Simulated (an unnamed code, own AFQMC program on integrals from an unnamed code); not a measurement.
# C2H8BGeN (singlet): quantum Monte Carlo beside coupled cluster, def2-SVP

How near does AFQMC come to the top of the ladder for C2H8BGeN (singlet)?

Computed with the unnamed code, Gaussian basis, and an in-house AFQMC program on its integrals; all values are calculated. Level: def2-SVP, frozen cores.

Plan: PBE (unrestricted); CCSD(T) on RHF; CCSD(T) on RHF; r2SCAN (unrestricted); PBE0 (unrestricted); B3LYP (unrestricted); wB97M-V (unrestricted); B2PLYP (unrestricted); CCSD(T) on RHF; PBE (unrestricted); r2SCAN (unrestricted); PBE0 (unrestricted); B3LYP (unrestricted); wB97M-V (unrestricted); B2PLYP (unrestricted); Phaseless AFQMC, CISD trial on RHF; UHF.

1 further run of the same task is left out (it didn't finish).

**1. The system**

The geometry is a PBE0/def2-SVP stationary point (not a proven minimum). No spin-orbit coupling is included. The filled d shell of Ge may be among the frozen orbitals whatever the setting's name suggests; the logs give the count.

13 atoms, charge 0, spin multiplicity 1.

Atoms are counted from 1 here; the program's logs count them from 0.

Bond lengths: B1–N2 1.409 Å, B1–H6 1.211 Å, B1–H7 1.208 Å, N2–Ge3 1.883 Å, N2–C4 1.401 Å, Ge3–H8 1.538 Å, Ge3–H9 1.530 Å, Ge3–H10 1.538 Å, C4–C5 1.338 Å, C4–H11 1.096 Å, C5–H12 1.094 Å, C5–H13 1.091 Å. Angles: N2–B1–H6 118.9°, N2–B1–H7 119.7°, H6–B1–H7 121.4°, B1–N2–Ge3 120.3°, B1–N2–C4 120.8°, Ge3–N2–C4 118.9°, N2–Ge3–H8 108.4°, N2–Ge3–H9 106.2°, N2–Ge3–H10 108.5°, H8–Ge3–H9 111.8°, H8–Ge3–H10 110.0°, H9–Ge3–H10 111.8°, N2–C4–C5 127.0°, N2–C4–H11 113.2°, C5–C4–H11 119.8°, C4–C5–H12 123.3°, C4–C5–H13 119.7°, H12–C5–H13 117.0°.

**2. PBE (unrestricted)**

File in.yaml:

```yaml
crystal:
  periodic: [false, false, false]
  atoms:
    - {symbol: B, position_ang: [-0.477058, 0.452677, 1.846497]}
    - {symbol: N, position_ang: [-0.135988, 0.136251, 0.516797]}
    - {symbol: Ge, position_ang: [0.423928, -1.604420, 0.068291]}
    - {symbol: C, position_ang: [-0.206049, 1.105154, -0.492428]}
    - {symbol: C, position_ang: [0.090022, 0.941483, -1.786959]}
    - {symbol: H, position_ang: [-0.834082, 1.579958, 2.106092]}
    - {symbol: H, position_ang: [-0.408631, -0.398607, 2.701153]}
    - {symbol: H, position_ang: [-0.544542, -2.170533, -0.983385]}
    - {symbol: H, position_ang: [0.387939, -2.411082, 1.367505]}
    - {symbol: H, position_ang: [1.844331, -1.523604, -0.515187]}
    - {symbol: H, position_ang: [-0.544460, 2.082102, -0.129670]}
    - {symbol: H, position_ang: [0.432643, -0.006963, -2.209816]}
    - {symbol: H, position_ang: [-0.007653, 1.782883, -2.474190]}
basis:
  gaussian: {orbitals: def2-SVP}
magnetization: {spin_polarized: true, initial_magnetization: 0}
hamiltonian: {xc: {name: PBE}}
output: {orbitals: {seedname: orbitals}}
```

The run is started by

```console
> dft run in.yaml --threads 1 --pin off --events-out ev --progress --plain --max-ram 8192MiB --backend cpu
```

The log of the run:

```text
Functional definition: PBE
  name "PBE"
  cite "Perdew, Burke & Ernzerhof, Phys. Rev. Lett. 77, 3865 (1996) doi:10.1103/PhysRevLett.77.3865"
  parent pbe
  parameter kappa = 0.804
  parameter beta = 0.06672455060314922
  exchange = pbe_x(kappa = kappa, mu = beta*pi^2/3)
  correlation = pbe_c(beta = beta)
1457 factors; their error is unknown
mean field evaluation 1: about -60854.5919 eV, gradient 4.4e1 eV
mean field evaluation 2: about -60832.6098 eV, gradient 7.8e1 eV
mean field evaluation 4: about -60863.6932 eV, gradient 6.9e0 eV
mean field evaluation 8: about -60863.9185 eV, gradient 2.8e-1 eV
mean field evaluation 16: about -60863.8440 eV, gradient 1.7e-4 eV
mean field -60863.84404999 eV, -2236.7050138418 hartree, gradient 3.0e-5 eV, S^2 0.000000; 0 other end points of the search recorded, 0 dependent functions left out
reference -60863.84409051 eV, -2236.7050153309 hartree; 32, 32 occupied and 96, 96 virtual orbitals, 1457 factors
Total energy: -60863.84409051 eV, -2236.7050153309 hartree
```

Wall time 5.5 s (1 thread of AMD EPYC 7R13 (Zen 3), shared host).

From the report: ⟨S²⟩ of the determinant 0.000 (pure singlet: 0.00).

**3. CCSD(T) on RHF**

in.yaml, as its differences from that of step 2:

```diff
@@ -18,4 +18,3 @@
   gaussian: {orbitals: def2-SVP}
-magnetization: {spin_polarized: true, initial_magnetization: 0}
-hamiltonian: {xc: {name: PBE}}
-output: {orbitals: {seedname: orbitals}}
+magnetization: {spin_polarized: false}
+correlation: {method: ccsd_t, electrons: outside_noble_gas, hamiltonian_folder: ham}
```

The run is started by

```console
> dft run in.yaml --threads 1 --pin off --events-out ev --progress --plain --max-ram 24576MiB --backend cuda --devices 0, --max-vram 18GiB
```

The log of the run, shortened:

```text
Functional definition: HF
  name "HF"
  cite "Fock, Z. Phys. 61, 126 (1930) doi:10.1007/BF01340294"
  parent pbe
[...]
1306 factors; integrals over basis functions are off by at most 1.5e-3 eV
[...]
mean field -60804.34857548 eV, -2234.5185954811 hartree, gradient 2.9e-6 eV, S^2 0.000000; 0 other end points of the search recorded, 0 dependent functions left out
18 core orbitals not correlated: weight in the atoms' cores, before any rotation towards them, 0.998 or more for the frozen orbitals, at most 0.001 for the correlated occupied ones
reference -60804.34857548 eV, -2234.5185954811 hartree; 14, 14 occupied and 96, 96 virtual orbitals, 1306 factors
second order -16.92558723 eV of doubles, -0.00000000 eV of singles
cycle   1  -17.87398556 eV  change   -9.5e-1 eV  update   1.1e-1
[...]
cycle   9  -18.58771152 eV  change   -5.4e-8 eV  update   3.0e-5
perturbative correction -0.63410324 eV, -0.0233028644 hartree
Total energy: -60823.57039025 eV, -2235.2249841448 hartree
```

Wall time 6.5 s (1 × NVIDIA H100 80GB HBM3 with 1 thread of AMD EPYC 7R13 (Zen 3), shared host).

From the report: correlation -19.2218 eV; T1 0.014; largest double amplitude 0.05.

This run also writes the integrals to the folder ham.

**4. CCSD(T) on RHF**

in.yaml, as its differences from that of step 3:

```diff
@@ -17,4 +17,4 @@
 basis:
-  gaussian: {orbitals: def2-SVP}
+  gaussian: {orbitals: def2-TZVPP}
 magnetization: {spin_polarized: false}
-correlation: {method: ccsd_t, electrons: outside_noble_gas, hamiltonian_folder: ham}
+correlation: {method: ccsd_t, electrons: outside_noble_gas}
```

Launched as before.

The log of the run, shortened:

```text
Functional definition: HF
  name "HF"
  cite "Fock, Z. Phys. 61, 126 (1930) doi:10.1007/BF01340294"
  parent pbe
[...]
1697 factors; integrals over basis functions are off by at most 9.9e-4 eV
[...]
mean field -60816.36551861 eV, -2234.9602099957 hartree, gradient 2.6e-6 eV, S^2 0.000000; 0 other end points of the search recorded, 0 dependent functions left out
18 core orbitals not correlated: weight in the atoms' cores, before any rotation towards them, 0.998 or more for the frozen orbitals, at most 0.001 for the correlated occupied ones
reference -60816.36551861 eV, -2234.9602099957 hartree; 14, 14 occupied and 252, 252 virtual orbitals, 1697 factors
second order -20.72105762 eV of doubles, -0.00000000 eV of singles
cycle   1  -21.35951532 eV  change   -6.4e-1 eV  update   1.1e-1
[...]
cycle  10  -22.10395364 eV  change    1.9e-5 eV  update   1.1e-5
perturbative correction -0.95222197 eV, -0.0349935121 hartree
Total energy: -60839.42169422 eV, -2235.8075088213 hartree
```

Run time: 8 s. Hardware: 1 × NVIDIA H100 80GB HBM3 with 1 thread of AMD EPYC 7R13 (Zen 3), shared host.

From the report: correlation -23.0562 eV; T1 0.013; largest double amplitude 0.06.

**5. r2SCAN (unrestricted)**

in.yaml, as its differences from that of step 4:

```diff
@@ -17,4 +17,4 @@
 basis:
-  gaussian: {orbitals: def2-TZVPP}
-magnetization: {spin_polarized: false}
-correlation: {method: ccsd_t, electrons: outside_noble_gas}
+  gaussian: {orbitals: def2-SVP}
+magnetization: {spin_polarized: true, initial_magnetization: 0}
+hamiltonian: {xc: {name: r2SCAN}}
```

The run is started by

```console
> dft run in.yaml --threads 1 --pin off --events-out ev --progress --plain --max-ram 8192MiB --backend cpu
```

The log of the run:

```text
Functional definition: r2SCAN
  name "r2SCAN"
  cite "Furness, Kaplan, Ning, Perdew & Sun, J. Phys. Chem. Lett. 11, 8208 (2020) doi:10.1021/acs.jpclett.0c02405"
  cite "Furness, Kaplan, Ning, Perdew & Sun, J. Phys. Chem. Lett. 11, 9248 (2020) doi:10.1021/acs.jpclett.0c03077"
  parent r2scan
  parameter k0 = 0.174
  parameter k1 = 0.065
  parameter a1 = 4.9479
  exchange = r2scan_x(k0 = k0, k1 = k1, a1 = a1)
  correlation = r2scan_c
1457 factors; their error is unknown
mean field evaluation 1: about -60868.6296 eV, gradient 3.9e1 eV
mean field evaluation 2: about -60856.8309 eV, gradient 6.2e1 eV
mean field evaluation 4: about -60875.7030 eV, gradient 4.7e0 eV
mean field evaluation 8: about -60875.8176 eV, gradient 1.6e-1 eV
mean field evaluation 16: about -60875.7418 eV, gradient 1.1e-4 eV
mean field -60875.74182624 eV, -2237.1422490546 hartree, gradient 1.5e-5 eV, S^2 0.000000; 0 other end points of the search recorded, 0 dependent functions left out
reference -60875.74183924 eV, -2237.1422495321 hartree; 32, 32 occupied and 96, 96 virtual orbitals, 1457 factors
Total energy: -60875.74183924 eV, -2237.1422495321 hartree
```

Run time: 12 s. Hardware: 1 thread of AMD EPYC 7R13 (Zen 3), shared host.

From the report: ⟨S²⟩ of the determinant 0.000 (pure singlet: 0.00).

**6. PBE0 (unrestricted)**

in.yaml, as its differences from that of step 5:

```diff
@@ -19,2 +19,3 @@
 magnetization: {spin_polarized: true, initial_magnetization: 0}
-hamiltonian: {xc: {name: r2SCAN}}
+hamiltonian: {xc: {name: PBE0}}
+output: {orbitals: {seedname: orbitals}}
```

The command is unchanged.

The log of the run:

```text
Functional definition: PBE0
  name "PBE0"
  cite "Adamo & Barone, J. Chem. Phys. 110, 6158 (1999) doi:10.1063/1.478522"
  cite "Perdew, Burke & Ernzerhof, Phys. Rev. Lett. 77, 3865 (1996) doi:10.1103/PhysRevLett.77.3865"
  parent pbe
  parameter a = 0.25
  parameter kappa = 0.804
  parameter beta = 0.06672455060314922
  exchange = (1 - a)*pbe_x(kappa = kappa, mu = beta*pi^2/3) + a*exact_x
  correlation = pbe_c(beta = beta)
1306 factors; integrals over basis functions are off by at most 1.5e-3 eV
mean field evaluation 1: about -60860.5862 eV, gradient 3.4e1 eV
mean field evaluation 2: about -60856.5989 eV, gradient 4.5e1 eV
mean field evaluation 4: about -60865.9052 eV, gradient 2.5e0 eV
mean field evaluation 8: about -60866.1034 eV, gradient 1.7e-1 eV
mean field evaluation 16: about -60866.1035 eV, gradient 4.3e-5 eV
mean field -60866.10351783 eV, -2236.7880477536 hartree, gradient 4.3e-5 eV, S^2 0.000000; 0 other end points of the search recorded, 0 dependent functions left out
reference -60866.10354880 eV, -2236.7880488916 hartree; 32, 32 occupied and 96, 96 virtual orbitals, 1306 factors
Total energy: -60866.10354880 eV, -2236.7880488916 hartree
```

It took 7.5 s on 1 thread of AMD EPYC 7R13 (Zen 3), shared host.

From the report: ⟨S²⟩ of the determinant 0.000 (pure singlet: 0.00).

**7. B3LYP (unrestricted)**

in.yaml, as its differences from that of step 6:

```diff
@@ -19,3 +19,2 @@
 magnetization: {spin_polarized: true, initial_magnetization: 0}
-hamiltonian: {xc: {name: PBE0}}
-output: {orbitals: {seedname: orbitals}}
+hamiltonian: {xc: {name: B3LYP}}
```

Launched as before.

The log of the run, shortened:

```text
Functional definition: B3LYP
  name "B3LYP"
  cite "Stephens, Devlin, Chabalowski & Frisch, J. Phys. Chem. 98, 11623 (1994) doi:10.1021/j100096a001"
  cite "Becke, Phys. Rev. A 38, 3098 (1988) doi:10.1103/PhysRevA.38.3098"
  cite "Lee, Yang & Parr, Phys. Rev. B 37, 785 (1988) doi:10.1103/PhysRevB.37.785"
  cite "Vosko, Wilk & Nusair, Can. J. Phys. 58, 1200 (1980) doi:10.1139/p80-159"
[...]
1306 factors; integrals over basis functions are off by at most 1.5e-3 eV
[...]
mean field -60880.18455082 eV, -2237.3055161712 hartree, gradient 1.3e-5 eV, S^2 0.000000; 0 other end points of the search recorded, 0 dependent functions left out
reference -60880.18483462 eV, -2237.3055266008 hartree; 32, 32 occupied and 96, 96 virtual orbitals, 1306 factors
Total energy: -60880.18483462 eV, -2237.3055266008 hartree
```

Wall time 7.5 s (1 thread of AMD EPYC 7R13 (Zen 3), shared host).

From the report: ⟨S²⟩ of the determinant 0.000 (pure singlet: 0.00).

**8. wB97M-V (unrestricted)**

in.yaml, as its differences from that of step 7:

```diff
@@ -19,2 +19,3 @@
 magnetization: {spin_polarized: true, initial_magnetization: 0}
-hamiltonian: {xc: {name: B3LYP}}
+hamiltonian: {xc: {name: wB97M-V}}
+output: {orbitals: {seedname: orbitals}}
```

Launched as before.

The log of the run, shortened:

```text
Functional definition: wB97M-V
  name "wB97M-V"
  cite "Mardirossian & Head-Gordon, J. Chem. Phys. 144, 214110 (2016) doi:10.1063/1.4952647"
  cite "Becke, J. Chem. Phys. 107, 8554 (1997) doi:10.1063/1.475007"
  cite "Vydrov & Van Voorhis, J. Chem. Phys. 133, 244103 (2010) doi:10.1063/1.3521275"
  # Of w^i u^j: cxij and so on, Table III.
[...]
  gx(w, u) = 1 - cx + cx01*u + cx10*w
  gss(w, u) = css00 + css04*u^4 + css10*w + css20*w^2 + css43*w^4*u^3
  gos(w, u) = cos00 + cos10*w + (cos20 + cos21*u)*w^2 + (cos60 + cos61*u)*w^6
[...]
      + integral(e_c_pw_mod_opposite_spin*gos(b97_w_opposite, b97_u_opposite)) + vv10(b, c)
1306 factors; integrals over basis functions are off by at most 1.5e-3 eV
376 factors; integrals over basis functions are off by at most 1.2e-5 eV
[...]
mean field -60873.06882109 eV, -2237.0440179271 hartree, gradient 1.5e-5 eV, S^2 0.000000; 0 other end points of the search recorded, 0 dependent functions left out
reference -60873.06886915 eV, -2237.0440196934 hartree; 32, 32 occupied and 96, 96 virtual orbitals, 1306 factors
Total energy: -60873.06886915 eV, -2237.0440196934 hartree
```

Wall time 23 s (1 thread of AMD EPYC 7R13 (Zen 3), shared host).

From the report: ⟨S²⟩ of the determinant 0.000 (pure singlet: 0.00).

**9. B2PLYP (unrestricted)**

in.yaml, as its differences from that of step 8:

```diff
@@ -19,3 +19,3 @@
 magnetization: {spin_polarized: true, initial_magnetization: 0}
-hamiltonian: {xc: {name: wB97M-V}}
-output: {orbitals: {seedname: orbitals}}
+hamiltonian: {xc: {name: B2PLYP}}
+correlation: {electrons: outside_noble_gas}
```

The command is unchanged.

The log of the run, shortened:

```text
Functional definition: B2PLYP
  name "B2PLYP"
  cite "Grimme, J. Chem. Phys. 124, 034108 (2006) doi:10.1063/1.2148954"
  cite "Becke, Phys. Rev. A 38, 3098 (1988) doi:10.1103/PhysRevA.38.3098"
  cite "Lee, Yang & Parr, Phys. Rev. B 37, 785 (1988) doi:10.1103/PhysRevB.37.785"
[...]
1306 factors; integrals over basis functions are off by at most 1.5e-3 eV
[...]
mean field -60856.56065965 eV, -2236.4373541838 hartree, gradient 4.0e-6 eV, S^2 0.000000; 0 other end points of the search recorded, 0 dependent functions left out
18 core orbitals not correlated: weight in the atoms' cores, before any rotation towards them, 0.997 or more for the frozen orbitals, at most 0.002 for the correlated occupied ones
reference -60856.56084341 eV, -2236.4373609369 hartree; 14, 14 occupied and 96, 96 virtual orbitals, 1306 factors
second order -20.96198522 eV of doubles, -0.00000000 eV of singles
Total energy: -60862.22057942 eV, -2236.6453523989 hartree
```

It took 10 s on 1 thread of AMD EPYC 7R13 (Zen 3), shared host.

From the report: ⟨S²⟩ of the determinant 0.000 (pure singlet: 0.00).

**10. CCSD(T) on RHF**

in.yaml, as its differences from that of step 9:

```diff
@@ -17,5 +17,4 @@
 basis:
-  gaussian: {orbitals: def2-SVP}
-magnetization: {spin_polarized: true, initial_magnetization: 0}
-hamiltonian: {xc: {name: B2PLYP}}
-correlation: {electrons: outside_noble_gas}
+  gaussian: {orbitals: "def2-QZVPP.json"}
+magnetization: {spin_polarized: false}
+correlation: {method: ccsd_t, electrons: outside_noble_gas}
```

The run is started by

```console
> dft run in.yaml --threads 1 --pin off --events-out ev --progress --plain --max-ram 24576MiB --backend cuda --devices 0, --max-vram 18GiB
```

The log of the run, shortened:

```text
Functional definition: HF
  name "HF"
  cite "Fock, Z. Phys. 61, 126 (1930) doi:10.1007/BF01340294"
  parent pbe
[...]
3383 factors; integrals over basis functions are off by at most 9.5e-4 eV
[...]
mean field -60817.71718834 eV, -2235.0098829424 hartree, gradient 2.3e-6 eV, S^2 0.000000; 0 other end points of the search recorded, 0 dependent functions left out
18 core orbitals not correlated: weight in the atoms' cores, before any rotation towards them, 0.998 or more for the frozen orbitals, at most 0.001 for the correlated occupied ones
reference -60817.71718834 eV, -2235.0098829424 hartree; 14, 14 occupied and 525, 525 virtual orbitals, 3383 factors
second order -22.06617514 eV of doubles, -0.00000000 eV of singles
cycle   1  -22.42190610 eV  change   -3.6e-1 eV  update   1.1e-1
[...]
cycle  10  -23.18478263 eV  change    1.3e-5 eV  update   1.1e-5
perturbative correction -1.04238163 eV, -0.0383068182 hartree
Total energy: -60841.94435260 eV, -2235.9002148069 hartree
```

Wall time 2.5 min (1 × NVIDIA H100 80GB HBM3 with 1 thread of AMD EPYC 7R13 (Zen 3), shared host); peak host memory 3.6 GiB.

From the report: correlation -24.2272 eV; T1 0.013; largest double amplitude 0.04.

**11. PBE (unrestricted)**

in.yaml, as its differences from that of step 10:

```diff
@@ -17,4 +17,5 @@
 basis:
-  gaussian: {orbitals: "def2-QZVPP.json"}
-magnetization: {spin_polarized: false}
-correlation: {method: ccsd_t, electrons: outside_noble_gas}
+  gaussian: {orbitals: def2-TZVP}
+magnetization: {spin_polarized: true, initial_magnetization: 0}
+hamiltonian: {xc: {name: PBE}}
+output: {orbitals: {seedname: orbitals}}
```

The command is unchanged.

The log of the run:

```text
Functional definition: PBE
  name "PBE"
  cite "Perdew, Burke & Ernzerhof, Phys. Rev. Lett. 77, 3865 (1996) doi:10.1103/PhysRevLett.77.3865"
  parent pbe
  parameter kappa = 0.804
  parameter beta = 0.06672455060314922
  exchange = pbe_x(kappa = kappa, mu = beta*pi^2/3)
  correlation = pbe_c(beta = beta)
1394 factors; their error is unknown
mean field evaluation 1: about -60862.9930 eV, gradient 5.5e1 eV
mean field evaluation 2: about -60823.6462 eV, gradient 1.0e2 eV
mean field evaluation 4: about -60875.0591 eV, gradient 1.3e1 eV
mean field evaluation 8: about -60875.8339 eV, gradient 3.9e-1 eV
mean field evaluation 16: about -60875.7912 eV, gradient 1.1e-3 eV
mean field -60875.79116411 eV, -2237.1440621879 hartree, gradient 2.8e-5 eV, S^2 0.000000; 0 other end points of the search recorded, 0 dependent functions left out
reference -60875.79121277 eV, -2237.1440639762 hartree; 32, 32 occupied and 188, 188 virtual orbitals, 1394 factors
Total energy: -60875.79121277 eV, -2237.1440639762 hartree
```

Run time: 6.5 s. Hardware: 1 × NVIDIA H100 80GB HBM3 with 1 thread of AMD EPYC 7R13 (Zen 3), shared host.

From the report: ⟨S²⟩ of the determinant 0.000 (pure singlet: 0.00).

**12. r2SCAN (unrestricted)**

in.yaml, as its differences from that of step 11:

```diff
@@ -19,3 +19,2 @@
 magnetization: {spin_polarized: true, initial_magnetization: 0}
-hamiltonian: {xc: {name: PBE}}
-output: {orbitals: {seedname: orbitals}}
+hamiltonian: {xc: {name: r2SCAN}}
```

Same command.

The log of the run:

```text
Functional definition: r2SCAN
  name "r2SCAN"
  cite "Furness, Kaplan, Ning, Perdew & Sun, J. Phys. Chem. Lett. 11, 8208 (2020) doi:10.1021/acs.jpclett.0c02405"
  cite "Furness, Kaplan, Ning, Perdew & Sun, J. Phys. Chem. Lett. 11, 9248 (2020) doi:10.1021/acs.jpclett.0c03077"
  parent r2scan
  parameter k0 = 0.174
  parameter k1 = 0.065
  parameter a1 = 4.9479
  exchange = r2scan_x(k0 = k0, k1 = k1, a1 = a1)
  correlation = r2scan_c
1394 factors; their error is unknown
mean field evaluation 1: about -60877.4861 eV, gradient 4.8e1 eV
mean field evaluation 2: about -60855.3865 eV, gradient 8.1e1 eV
mean field evaluation 4: about -60887.3307 eV, gradient 8.3e0 eV
mean field evaluation 8: about -60887.6562 eV, gradient 3.0e-1 eV
mean field evaluation 16: about -60887.6199 eV, gradient 4.1e-4 eV
mean field -60887.61994361 eV, -2237.5787618165 hartree, gradient 2.4e-5 eV, S^2 0.000000; 0 other end points of the search recorded, 0 dependent functions left out
reference -60887.61996054 eV, -2237.5787624387 hartree; 32, 32 occupied and 188, 188 virtual orbitals, 1394 factors
Total energy: -60887.61996054 eV, -2237.5787624387 hartree
```

It took 6.5 s on 1 × NVIDIA H100 80GB HBM3 with 1 thread of AMD EPYC 7R13 (Zen 3), shared host.

From the report: ⟨S²⟩ of the determinant 0.000 (pure singlet: 0.00).

**13. PBE0 (unrestricted)**

in.yaml, as its differences from that of step 12:

```diff
@@ -19,2 +19,3 @@
 magnetization: {spin_polarized: true, initial_magnetization: 0}
-hamiltonian: {xc: {name: r2SCAN}}
+hamiltonian: {xc: {name: PBE0}}
+output: {orbitals: {seedname: orbitals}}
```

Launched as before.

The log of the run:

```text
Functional definition: PBE0
  name "PBE0"
  cite "Adamo & Barone, J. Chem. Phys. 110, 6158 (1999) doi:10.1063/1.478522"
  cite "Perdew, Burke & Ernzerhof, Phys. Rev. Lett. 77, 3865 (1996) doi:10.1103/PhysRevLett.77.3865"
  parent pbe
  parameter a = 0.25
  parameter kappa = 0.804
  parameter beta = 0.06672455060314922
  exchange = (1 - a)*pbe_x(kappa = kappa, mu = beta*pi^2/3) + a*exact_x
  correlation = pbe_c(beta = beta)
1437 factors; their error is unknown
mean field evaluation 1: about -60869.9535 eV, gradient 4.3e1 eV
mean field evaluation 2: about -60861.2485 eV, gradient 6.0e1 eV
mean field evaluation 4: about -60877.5853 eV, gradient 4.3e0 eV
mean field evaluation 8: about -60877.6604 eV, gradient 3.1e-1 eV
mean field evaluation 16: about -60877.9270 eV, gradient 3.3e-3 eV
mean field -60877.92698626 eV, -2237.2225522040 hartree, gradient 3.0e-5 eV, S^2 0.000000; 0 other end points of the search recorded, 0 dependent functions left out
reference -60877.92702262 eV, -2237.2225535404 hartree; 32, 32 occupied and 188, 188 virtual orbitals, 1437 factors
Total energy: -60877.92702262 eV, -2237.2225535404 hartree
```

Run time: 3.8 s. Hardware: 1 × NVIDIA H100 80GB HBM3 with 1 thread of AMD EPYC 7R13 (Zen 3), shared host.

From the report: ⟨S²⟩ of the determinant 0.000 (pure singlet: 0.00).

(Part 1 of 2 ends here.)
